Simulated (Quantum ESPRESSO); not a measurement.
**AgAu under changes of volume**

One of the cells (17.408 Å³/atom); the others are scaled copies at fixed shape and fractional positions:

```
Au Ag
1.0
     1.45759    0.84154    4.73064
    -1.45759    0.84154    4.73064
     0.00000   -1.68308    4.73064
Au Ag
1 1
Direct
  0.50000 0.50000 0.50000
  0.00000 0.00000 0.00000
```

The cell comes from a database or a generator and needn't be the stable form of this composition.

* Program: Quantum ESPRESSO 7.5
* Functional: PBEsol
* Potentials or basis: GBRV 1.5 PBEsol
* Cutoff: 762 eV
* Density cutoff: 6095 eV
* k mesh: 11 × 11 × 11
* Occupations: fermi-dirac, width 0.05 eV
* Spin: no spin polarisation

```tsv
volume (Å³/atom)	energy over the lowest point (meV/atom)	pressure (GPa)
16.364	?	?
16.712	0.00	0.4
17.060	1.82	-2.5
17.408	9.58	-5.1
17.756	22.49	-7.3
18.104	39.86	-9.2
18.453	61.08	-10.8
```

Task: What does the run at 16.364 Å³/atom give?

Result: Energy over the lowest point 5.04 meV/atom; pressure 3.7 GPa.

Worked out: A Birch-Murnaghan fit of order 3 (a polynomial in V^(-2/3)) to the other rows has its minimum at 16.79 Å³/atom with B0 = V·E''(V) = 148 GPa and B' = 6.0 at fixed shape and positions, which overstates the stiffness. It gives 5.08 meV/atom at 16.364 Å³/atom, against the run's 5.04, and -dE/dV = 4.1 GPa, against 3.7.

Energies are extrapolated to zero smearing.

Run times: 7 timed runs behind this (PBEsol single point; inputs of 2 atoms) needed 48 to 60 s of wall time each (median 55 s), on 2 MPI ranks of Intel Xeon 6975P-C (Granite Rapids). Launch command: `OMP_NUM_THREADS=1 mpirun -n 2 pw.x -nk 2 -in pw.in > pw.out`. The hosts were shared with other jobs, which can slow a run.
